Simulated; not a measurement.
# Be₂H (doublet): the correlation ladder at distance Be1–Be2 = 3.412 Å, cc-pVDZ

How much of the correlation energy of Be₂H (doublet) does each wave-function method recover here?

Program: an electronic-structure code, Gaussian basis. Level of theory: cc-pVDZ, core rule «outside noble gas», up to 2 orbitals frozen. These are calculated values, not measurements.

Plan: UHF; CCSD(T) on ROHF; CCSD(T) on UHF; BCCD(T) on ROHF; CISD as a restricted active space (open shells left free, so some higher excitations enter); CCSDT(Q) on ROHF; CCSDT(Q) on UHF; CASSCF and MRCISD+Q, 3 electrons in 3 orbitals; CASSCF and NEVPT2, 3 electrons in 3 orbitals; Full CI.

26 further runs of the same task are left out: 14 for a known fault of the program, 8 that didn't finish, 4 set aside as unsound or not needed. Runs told in other sessions of the task aren't counted.

**1. The geometry**

The geometry derives from a PBE0/def2-TZVP stationary point (not a proven minimum). One bond is set to the value named and the two fragments are kept rigid.

3 atoms, charge 0, spin multiplicity 2.

Atoms are counted from 1 here; the program's logs count them from 0.

Bond lengths: Be1–H3 1.348 Å.

In the tables R marks a restricted open-shell determinant and U an unrestricted one; 'pair' is the active space of 3 electrons in 3 orbitals; energies count from the table's Hartree-Fock row.

**2. UHF**

Input file in.yaml:

```yaml
crystal:
  periodic: [false, false, false]
  atoms:
    - {symbol: Be, position_ang: [0.000000, 0.000000, 0.687838]}
    - {symbol: Be, position_ang: [0.000000, 0.000000, -2.724162]}
    - {symbol: H, position_ang: [0.000000, 0.000000, 2.036324]}
basis:
  gaussian: {orbitals: cc-pVDZ}
magnetization: {spin_polarized: true, initial_magnetization: 1}
hamiltonian: {xc: hf}
output: {orbitals: {seedname: orbitals}}
```

On the command line:

```sh
dft run in.yaml --threads 1 --pin off --events-out ev --progress --plain --max-ram 2393MiB
```

Log:

```text
Functional definition: HF
  name "HF"
  cite "Fock, Z. Phys. 61, 126 (1930) doi:10.1007/BF01340294"
  parent pbe
  exchange = exact_x
  correlation = 0
370 factors; their error is unknown
mean field evaluation 1: about -807.9476 eV, gradient 5.4e0 eV
mean field evaluation 2: about -808.5448 eV, gradient 2.7e0 eV
mean field evaluation 4: about -808.8193 eV, gradient 6.8e-1 eV
mean field evaluation 8: about -808.8849 eV, gradient 9.7e-2 eV
mean field evaluation 16: about -808.1007 eV, gradient 3.9e0 eV
mean field evaluation 32: about -804.3181 eV, gradient 4.9e0 eV
mean field -808.88513795 eV, -29.7259805375 hartree, gradient 2.4e-5 eV, S^2 0.950462; 2 other end points of the search recorded, 0 dependent functions left out
reference -808.88513795 eV, -29.7259805375 hartree; 5, 4 occupied and 28, 29 virtual orbitals, 370 factors
Total energy: -808.88513795 eV, -29.7259805375 hartree
```

It took 0.18 s on 1 thread of AMD EPYC 7B13, shared host.

From the report: ⟨S²⟩ of the determinant 0.950 (pure doublet: 0.75).

**3. CCSD(T) on ROHF**

Edit in.yaml of step 2 so:

```diff
@@ -8,4 +8,3 @@
   gaussian: {orbitals: cc-pVDZ}
-magnetization: {spin_polarized: true, initial_magnetization: 1}
-hamiltonian: {xc: hf}
-output: {orbitals: {seedname: orbitals}}
+magnetization: {spin_polarized: false, initial_magnetization: 1}
+correlation: {method: ccsd_t, electrons: outside_noble_gas}
```

Same command.

Log:

```text
Functional definition: HF
  name "HF"
  cite "Fock, Z. Phys. 61, 126 (1930) doi:10.1007/BF01340294"
  parent pbe
  exchange = exact_x
  correlation = 0
304 factors; integrals over basis functions are off by at most 8.4e-4 eV
mean field evaluation 1: about -807.8879 eV, gradient 5.4e0 eV
mean field evaluation 2: about -807.9150 eV, gradient 5.5e0 eV
mean field evaluation 4: about -808.6852 eV, gradient 5.2e-1 eV
mean field evaluation 8: about -808.6900 eV, gradient 3.9e-2 eV
mean field evaluation 16: about -808.6265 eV, gradient 5.1e-1 eV
mean field evaluation 32: about -806.2461 eV, gradient 2.8e-6 eV
mean field evaluation 64: about -808.6900 eV, gradient 7.0e-6 eV
mean field evaluation 96: about -805.5972 eV, gradient 3.4e-4 eV
mean field evaluation 128: about -797.3000 eV, gradient 1.1e1 eV
mean field evaluation 160: about -804.6081 eV, gradient 6.8e0 eV
mean field evaluation 192: about -797.4076 eV, gradient 4.2e0 eV
mean field evaluation 224: about -805.5972 eV, gradient 6.1e-4 eV
mean field evaluation 256: about -805.9256 eV, gradient 3.3e-1 eV
mean field -808.69001778 eV, -29.7188100036 hartree, gradient 7.0e-6 eV, S^2 0.750000; 6 other end points of the search recorded, 0 dependent functions left out
mean field evaluation 288: about -807.8930 eV, gradient 5.4e0 eV
determinant -808.69001778 eV, -29.7188100036 hartree, with singles and doubles -811.10096611 eV, -29.8074107206 hartree
determinant -806.24606152 eV, -29.6289962676 hartree, with singles and doubles -808.82669122 eV, -29.7238326600 hartree
determinant -805.91942656 eV, -29.6169926541 hartree, with singles and doubles -808.78295747 eV, -29.7222254744 hartree
determinant -805.59715983 eV, -29.6051495703 hartree, with singles and doubles -808.69121254 eV, -29.7188539102 hartree
2 core orbitals not correlated: weight in the atoms' cores, before any rotation towards them, 1.000 or more for the frozen orbitals, at most 0.000 for the correlated occupied ones
reference -808.69001778 eV, -29.7188100036 hartree; 3, 2 occupied and 28, 29 virtual orbitals, 304 factors
second order -1.52776472 eV of doubles, -0.02189379 eV of singles
cycle   1  -2.37793682 eV  change   -6.5e-2 eV  update   2.0e-2
cycle   2  -2.38052398 eV  change   -2.6e-3 eV  update   6.6e-3
cycle   3  -2.38563828 eV  change   -5.1e-3 eV  update   2.9e-3
cycle   4  -2.38772128 eV  change   -2.1e-3 eV  update   1.5e-3
cycle   5  -2.38863671 eV  change   -9.2e-4 eV  update   9.6e-4
cycle   6  -2.38899739 eV  change   -3.6e-4 eV  update   5.0e-4
cycle   7  -2.38906225 eV  change   -6.5e-5 eV  update   2.3e-4
cycle   8  -2.38905853 eV  change    3.7e-6 eV  update   1.2e-4
cycle   9  -2.38903699 eV  change    2.2e-5 eV  update   5.1e-5
cycle  10  -2.38903256 eV  change    4.4e-6 eV  update   2.0e-5
cycle  11  -2.38903837 eV  change   -5.8e-6 eV  update   9.1e-6
cycle  12  -2.38904127 eV  change   -2.9e-6 eV  update   3.4e-6
perturbative correction -0.02726946 eV, -0.0010021340 hartree
Total energy: -811.10632851 eV, -29.8076077850 hartree
```

It took 0.85 s on 1 thread of AMD EPYC 7B13, shared host.

From the report: correlation -2.4163 eV; T1 0.044; largest double amplitude 0.13.

**4. CCSD(T) on UHF**

Edit in.yaml of step 3 so:

```diff
@@ -8,3 +8,3 @@
   gaussian: {orbitals: cc-pVDZ}
-magnetization: {spin_polarized: false, initial_magnetization: 1}
+magnetization: {spin_polarized: true, initial_magnetization: 1}
 correlation: {method: ccsd_t, electrons: outside_noble_gas}
```

The command is unchanged.

Log:

```text
Functional definition: HF
  name "HF"
  cite "Fock, Z. Phys. 61, 126 (1930) doi:10.1007/BF01340294"
  parent pbe
  exchange = exact_x
  correlation = 0
304 factors; integrals over basis functions are off by at most 8.4e-4 eV
mean field evaluation 1: about -807.8930 eV, gradient 5.4e0 eV
mean field evaluation 2: about -807.9204 eV, gradient 5.5e0 eV
mean field evaluation 4: about -808.7592 eV, gradient 1.1e0 eV
mean field evaluation 8: about -808.8690 eV, gradient 3.4e-1 eV
mean field evaluation 16: about -808.4803 eV, gradient 2.6e0 eV
mean field evaluation 32: about -808.1065 eV, gradient 3.8e0 eV
mean field evaluation 64: about -805.2511 eV, gradient 3.2e0 eV
mean field evaluation 96: about -805.5741 eV, gradient 2.3e-1 eV
mean field evaluation 128: about -805.6427 eV, gradient 2.0e-1 eV
mean field -808.88506705 eV, -29.7259779322 hartree, gradient 5.7e-6 eV, S^2 0.950442; 3 other end points of the search recorded, 0 dependent functions left out
determinant -808.88506705 eV, -29.7259779322 hartree, with singles and doubles -811.10611038 eV, -29.8075997689 hartree
determinant -806.51230877 eV, -29.6387806737 hartree, with singles and doubles -808.82422133 eV, -29.7237418933 hartree
2 core orbitals not correlated: weight in the atoms' cores, before any rotation towards them, 1.000 or more for the frozen orbitals, at most 0.000 for the correlated occupied ones
reference -808.88506705 eV, -29.7259779322 hartree; 3, 2 occupied and 28, 29 virtual orbitals, 304 factors
second order -1.32742409 eV of doubles, -0.00000000 eV of singles
cycle   1  -2.18742828 eV  change   -6.4e-2 eV  update   2.0e-2
cycle   2  -2.18764478 eV  change   -2.2e-4 eV  update   6.8e-3
cycle   3  -2.19134032 eV  change   -3.7e-3 eV  update   2.3e-3
cycle   4  -2.19313025 eV  change   -1.8e-3 eV  update   1.1e-3
cycle   5  -2.19425321 eV  change   -1.1e-3 eV  update   6.4e-4
cycle   6  -2.19521913 eV  change   -9.7e-4 eV  update   4.0e-4
cycle   7  -2.19563888 eV  change   -4.2e-4 eV  update   2.0e-4
cycle   8  -2.19571776 eV  change   -7.9e-5 eV  update   1.0e-4
cycle   9  -2.19566571 eV  change    5.2e-5 eV  update   5.6e-5
cycle  10  -2.19563031 eV  change    3.5e-5 eV  update   2.7e-5
cycle  11  -2.19561165 eV  change    1.9e-5 eV  update   1.4e-5
cycle  12  -2.19560555 eV  change    6.1e-6 eV  update   6.3e-6
cycle  13  -2.19560172 eV  change    3.8e-6 eV  update   2.9e-6
cycle  14  -2.19560002 eV  change    1.7e-6 eV  update   1.3e-6
perturbative correction -0.02511721 eV, -0.0009230403 hartree
Total energy: -811.10578428 eV, -29.8075877849 hartree
```

It took 0.66 s on 1 thread of AMD EPYC 7B13, shared host.

From the report: ⟨S²⟩ of the determinant 0.950 (pure doublet: 0.75); correlation -2.2207 eV; T1 0.065; largest double amplitude 0.13.

**5. BCCD(T) on ROHF**

Edit in.yaml of step 4 so:

```diff
@@ -8,3 +8,3 @@
   gaussian: {orbitals: cc-pVDZ}
-magnetization: {spin_polarized: true, initial_magnetization: 1}
-correlation: {method: ccsd_t, electrons: outside_noble_gas}
+magnetization: {spin_polarized: false, initial_magnetization: 1}
+correlation: {method: bccd_t, electrons: outside_noble_gas}
```

Same command.

Log:

```text
Functional definition: HF
  name "HF"
  cite "Fock, Z. Phys. 61, 126 (1930) doi:10.1007/BF01340294"
  parent pbe
  exchange = exact_x
  correlation = 0
304 factors; integrals over basis functions are off by at most 8.4e-4 eV
mean field evaluation 1: about -807.8879 eV, gradient 5.4e0 eV
mean field evaluation 2: about -807.9150 eV, gradient 5.5e0 eV
mean field evaluation 4: about -808.6852 eV, gradient 5.2e-1 eV
mean field evaluation 8: about -808.6900 eV, gradient 3.9e-2 eV
mean field evaluation 16: about -808.6265 eV, gradient 5.1e-1 eV
mean field evaluation 32: about -806.2461 eV, gradient 2.8e-6 eV
mean field evaluation 64: about -808.6900 eV, gradient 7.0e-6 eV
mean field evaluation 96: about -805.5972 eV, gradient 3.4e-4 eV
mean field evaluation 128: about -797.3000 eV, gradient 1.1e1 eV
mean field evaluation 160: about -804.6081 eV, gradient 6.8e0 eV
mean field evaluation 192: about -797.4076 eV, gradient 4.2e0 eV
mean field evaluation 224: about -805.5972 eV, gradient 6.1e-4 eV
mean field evaluation 256: about -805.9256 eV, gradient 3.3e-1 eV
mean field -808.69001778 eV, -29.7188100036 hartree, gradient 7.0e-6 eV, S^2 0.750000; 6 other end points of the search recorded, 0 dependent functions left out
mean field evaluation 288: about -807.8930 eV, gradient 5.4e0 eV
determinant -808.69001778 eV, -29.7188100036 hartree, with singles and doubles -811.10096611 eV, -29.8074107206 hartree
determinant -806.24606152 eV, -29.6289962676 hartree, with singles and doubles -808.82669122 eV, -29.7238326600 hartree
determinant -805.91942656 eV, -29.6169926541 hartree, with singles and doubles -808.78295747 eV, -29.7222254744 hartree
determinant -805.59715983 eV, -29.6051495703 hartree, with singles and doubles -808.69121254 eV, -29.7188539102 hartree
2 core orbitals not correlated: weight in the atoms' cores, before any rotation towards them, 1.000 or more for the frozen orbitals, at most 0.000 for the correlated occupied ones
reference -808.69001778 eV, -29.7188100036 hartree; 3, 2 occupied and 28, 29 virtual orbitals, 304 factors
second order -1.52776472 eV of doubles, -0.02189379 eV of singles
cycle   1  -2.39016921 eV  change   -7.7e-2 eV  update   2.2e-2
cycle   2  -2.38806850 eV  change    2.1e-3 eV  update   8.8e-3
cycle   3  -2.39052179 eV  change   -2.5e-3 eV  update   5.2e-3
cycle   4  -2.39028594 eV  change    2.4e-4 eV  update   2.9e-3
cycle   5  -2.38864712 eV  change    1.6e-3 eV  update   1.6e-3
cycle   6  -2.38809704 eV  change    5.5e-4 eV  update   6.5e-4
cycle   7  -2.38801157 eV  change    8.5e-5 eV  update   3.6e-4
cycle   8  -2.38803660 eV  change   -2.5e-5 eV  update   2.2e-4
cycle   9  -2.38806408 eV  change   -2.7e-5 eV  update   1.1e-4
cycle  10  -2.38810101 eV  change   -3.7e-5 eV  update   5.5e-5
cycle  11  -2.38813014 eV  change   -2.9e-5 eV  update   2.7e-5
cycle  12  -2.38814083 eV  change   -1.1e-5 eV  update   1.1e-5
cycle  13  -2.38814214 eV  change   -1.3e-6 eV  update   5.3e-6
perturbative correction -0.02789662 eV, -0.0010251818 hartree
Total energy: -811.10605653 eV, -29.8075977901 hartree
```

It took 0.94 s on 1 thread of AMD EPYC 7B13, shared host.

From the report: correlation -2.4160 eV; largest double amplitude 0.13.

**6. CISD as a restricted active space (open shells left free, so some higher excitations enter)**

Edit in.yaml of step 5 so:

```diff
@@ -9,2 +9,2 @@
 magnetization: {spin_polarized: false, initial_magnetization: 1}
-correlation: {method: bccd_t, electrons: outside_noble_gas}
+correlation: {active_space: {ras: {orbitals: [2, 1, 28], electrons: 5, max_holes: 2, max_particles: 2}, fixed_orbitals: true}}
```

Same command.

Log:

```text
Functional definition: HF
  name "HF"
  cite "Fock, Z. Phys. 61, 126 (1930) doi:10.1007/BF01340294"
  parent pbe
  exchange = exact_x
  correlation = 0
304 factors; integrals over basis functions are off by at most 8.4e-4 eV
mean field evaluation 1: about -807.8879 eV, gradient 5.4e0 eV
mean field evaluation 2: about -807.9150 eV, gradient 5.5e0 eV
mean field evaluation 4: about -808.6852 eV, gradient 5.2e-1 eV
mean field evaluation 8: about -808.6900 eV, gradient 3.9e-2 eV
mean field evaluation 16: about -801.2209 eV, gradient 2.4e0 eV
mean field evaluation 32: about -807.5430 eV, gradient 2.8e0 eV
mean field -808.69001778 eV, -29.7188100036 hartree, gradient 7.0e-6 eV, S^2 0.750000; 4 other end points of the search recorded, 0 dependent functions left out
reference -808.69001778 eV, -29.7188100036 hartree; 5, 4 occupied and 28, 29 virtual orbitals, 304 factors
state -810.94887444 eV, -29.8018214548 hartree
Total energy: -810.94887444 eV, -29.8018214548 hartree
```

Wall time 0.51 s (1 thread of AMD EPYC 7B13, shared host).

From the report: 2,741 determinants.

**7. CCSDT(Q) on ROHF**

Edit in.yaml of step 6 so:

```diff
@@ -9,2 +9,2 @@
 magnetization: {spin_polarized: false, initial_magnetization: 1}
-correlation: {active_space: {ras: {orbitals: [2, 1, 28], electrons: 5, max_holes: 2, max_particles: 2}, fixed_orbitals: true}}
+correlation: {method: ccsdt_q, electrons: outside_noble_gas}
```

The command is unchanged.

Log:

```text
Functional definition: HF
  name "HF"
  cite "Fock, Z. Phys. 61, 126 (1930) doi:10.1007/BF01340294"
  parent pbe
  exchange = exact_x
  correlation = 0
572 factors; integrals over basis functions are off by at most 2.2e-7 eV
mean field evaluation 1: about -807.8891 eV, gradient 5.4e0 eV
mean field evaluation 2: about -807.9156 eV, gradient 5.5e0 eV
mean field evaluation 4: about -808.6838 eV, gradient 5.1e-1 eV
mean field evaluation 8: about -808.6900 eV, gradient 4.0e-2 eV
mean field evaluation 16: about -808.6251 eV, gradient 5.1e-1 eV
mean field evaluation 32: about -806.2461 eV, gradient 2.1e-4 eV
mean field evaluation 64: about -801.0475 eV, gradient 2.3e0 eV
mean field evaluation 96: about -805.5972 eV, gradient 2.4e-4 eV
mean field evaluation 128: about -806.0967 eV, gradient 3.1e0 eV
mean field evaluation 160: about -804.7542 eV, gradient 6.3e-1 eV
mean field evaluation 192: about -797.8586 eV, gradient 1.7e0 eV
mean field evaluation 224: about -805.7646 eV, gradient 5.7e0 eV
mean field evaluation 256: about -805.9195 eV, gradient 1.7e-2 eV
mean field evaluation 288: about -805.5182 eV, gradient 4.2e-1 eV
mean field -808.69006979 eV, -29.7188119148 hartree, gradient 7.2e-6 eV, S^2 0.750000; 6 other end points of the search recorded, 0 dependent functions left out
determinant -808.69006979 eV, -29.7188119148 hartree, with singles and doubles -811.10109850 eV, -29.8074155857 hartree
determinant -806.24610564 eV, -29.6289978890 hartree, with singles and doubles -808.82680276 eV, -29.7238367588 hartree
determinant -805.91948723 eV, -29.6169948839 hartree, with singles and doubles -808.78306624 eV, -29.7222294713 hartree
determinant -805.59720954 eV, -29.6051513974 hartree, with singles and doubles -808.69132596 eV, -29.7188580782 hartree
2 core orbitals not correlated: weight in the atoms' cores, before any rotation towards them, 1.000 or more for the frozen orbitals, at most 0.000 for the correlated occupied ones
reference -808.69006979 eV, -29.7188119148 hartree; 3, 2 occupied and 28, 29 virtual orbitals, 572 factors
second order -1.52782980 eV of doubles, -0.02189379 eV of singles
cycle   1  -2.01853292 eV  change   -4.7e-1 eV  update   8.8e-2
cycle   2  -2.38606975 eV  change   -3.7e-1 eV  update   4.8e-2
cycle   3  -2.41017797 eV  change   -2.4e-2 eV  update   1.5e-2
cycle   4  -2.42208721 eV  change   -1.2e-2 eV  update   8.7e-3
cycle   5  -2.42644213 eV  change   -4.4e-3 eV  update   6.1e-3
cycle   6  -2.42642446 eV  change    1.8e-5 eV  update   3.4e-3
cycle   7  -2.42980475 eV  change   -3.4e-3 eV  update   2.0e-3
cycle   8  -2.43078405 eV  change   -9.8e-4 eV  update   1.0e-3
cycle   9  -2.42957457 eV  change    1.2e-3 eV  update   4.2e-4
cycle  10  -2.42953425 eV  change    4.0e-5 eV  update   2.1e-4
cycle  11  -2.42953680 eV  change   -2.5e-6 eV  update   1.0e-4
cycle  12  -2.42962003 eV  change   -8.3e-5 eV  update   3.9e-5
cycle  13  -2.42964151 eV  change   -2.1e-5 eV  update   1.5e-5
cycle  14  -2.42963759 eV  change    3.9e-6 eV  update   8.0e-6
cycle  15  -2.42963294 eV  change    4.6e-6 eV  update   4.0e-6
cycle  16  -2.42963204 eV  change    9.1e-7 eV  update   2.0e-6
cycle  17  -2.42963225 eV  change   -2.1e-7 eV  update   1.2e-6
cycle  18  -2.42963246 eV  change   -2.0e-7 eV  update   5.1e-7
perturbative correction -0.00062438 eV, -0.0000229457 hartree
Total energy: -811.12032663 eV, -29.8081222064 hartree
```

Wall time 3 s (1 thread of AMD EPYC 7B13, shared host).

From the report: correlation -2.4303 eV; T1 0.046; largest double amplitude 0.14.

**8. CCSDT(Q) on UHF**

Edit in.yaml of step 7 so:

```diff
@@ -8,3 +8,3 @@
   gaussian: {orbitals: cc-pVDZ}
-magnetization: {spin_polarized: false, initial_magnetization: 1}
+magnetization: {spin_polarized: true, initial_magnetization: 1}
 correlation: {method: ccsdt_q, electrons: outside_noble_gas}
```

Same command.

Log:

```text
Functional definition: HF
  name "HF"
  cite "Fock, Z. Phys. 61, 126 (1930) doi:10.1007/BF01340294"
  parent pbe
  exchange = exact_x
  correlation = 0
572 factors; integrals over basis functions are off by at most 2.2e-7 eV
mean field evaluation 1: about -807.8942 eV, gradient 5.4e0 eV
mean field evaluation 2: about -807.9209 eV, gradient 5.5e0 eV
mean field evaluation 4: about -808.7579 eV, gradient 1.1e0 eV
mean field evaluation 8: about -808.8691 eV, gradient 3.4e-1 eV
mean field evaluation 16: about -808.4801 eV, gradient 2.6e0 eV
mean field evaluation 32: about -808.0972 eV, gradient 3.9e0 eV
mean field evaluation 64: about -804.8974 eV, gradient 2.9e0 eV
mean field evaluation 96: about -805.5742 eV, gradient 2.3e-1 eV
mean field evaluation 128: about -805.6427 eV, gradient 1.9e-1 eV
mean field -808.88513846 eV, -29.7259805563 hartree, gradient 4.9e-6 eV, S^2 0.950464; 3 other end points of the search recorded, 0 dependent functions left out
determinant -808.88513846 eV, -29.7259805563 hartree, with singles and doubles -811.10624098 eV, -29.8076045685 hartree
determinant -806.51238485 eV, -29.6387834697 hartree, with singles and doubles -808.82434559 eV, -29.7237464597 hartree
2 core orbitals not correlated: weight in the atoms' cores, before any rotation towards them, 1.000 or more for the frozen orbitals, at most 0.000 for the correlated occupied ones
reference -808.88513846 eV, -29.7259805563 hartree; 3, 2 occupied and 28, 29 virtual orbitals, 572 factors
second order -1.32745580 eV of doubles, -0.00000000 eV of singles
cycle   1  -1.73436856 eV  change   -4.1e-1 eV  update   8.3e-2
cycle   2  -2.09079098 eV  change   -3.6e-1 eV  update   5.5e-2
cycle   3  -2.19680193 eV  change   -1.1e-1 eV  update   2.9e-2
cycle   4  -2.22408046 eV  change   -2.7e-2 eV  update   1.2e-2
cycle   5  -2.23113120 eV  change   -7.1e-3 eV  update   5.2e-3
cycle   6  -2.23226698 eV  change   -1.1e-3 eV  update   1.9e-3
cycle   7  -2.23393297 eV  change   -1.7e-3 eV  update   8.6e-4
cycle   8  -2.23431288 eV  change   -3.8e-4 eV  update   3.9e-4
cycle   9  -2.23413353 eV  change    1.8e-4 eV  update   1.8e-4
cycle  10  -2.23412205 eV  change    1.1e-5 eV  update   1.0e-4
cycle  11  -2.23410486 eV  change    1.7e-5 eV  update   6.5e-5
cycle  12  -2.23410500 eV  change   -1.4e-7 eV  update   3.9e-5
cycle  13  -2.23411343 eV  change   -8.4e-6 eV  update   2.5e-5
cycle  14  -2.23409778 eV  change    1.6e-5 eV  update   1.6e-5
cycle  15  -2.23408700 eV  change    1.1e-5 eV  update   8.1e-6
cycle  16  -2.23408470 eV  change    2.3e-6 eV  update   4.3e-6
cycle  17  -2.23408556 eV  change   -8.6e-7 eV  update   2.5e-6
cycle  18  -2.23408723 eV  change   -1.7e-6 eV  update   1.4e-6
cycle  19  -2.23408807 eV  change   -8.4e-7 eV  update   7.9e-7
cycle  20  -2.23408853 eV  change   -4.6e-7 eV  update   4.8e-7
cycle  21  -2.23408882 eV  change   -2.9e-7 eV  update   2.7e-7
cycle  22  -2.23408903 eV  change   -2.1e-7 eV  update   1.6e-7
perturbative correction -0.00077998 eV, -0.0000286636 hartree
Total energy: -811.12000746 eV, -29.8081104773 hartree
```

Run time: 3.1 s. Hardware: 1 thread of AMD EPYC 7B13, shared host.

From the report: ⟨S²⟩ of the determinant 0.950 (pure doublet: 0.75); correlation -2.2349 eV; T1 0.065; largest double amplitude 0.14.

[end of part 1 of 2]
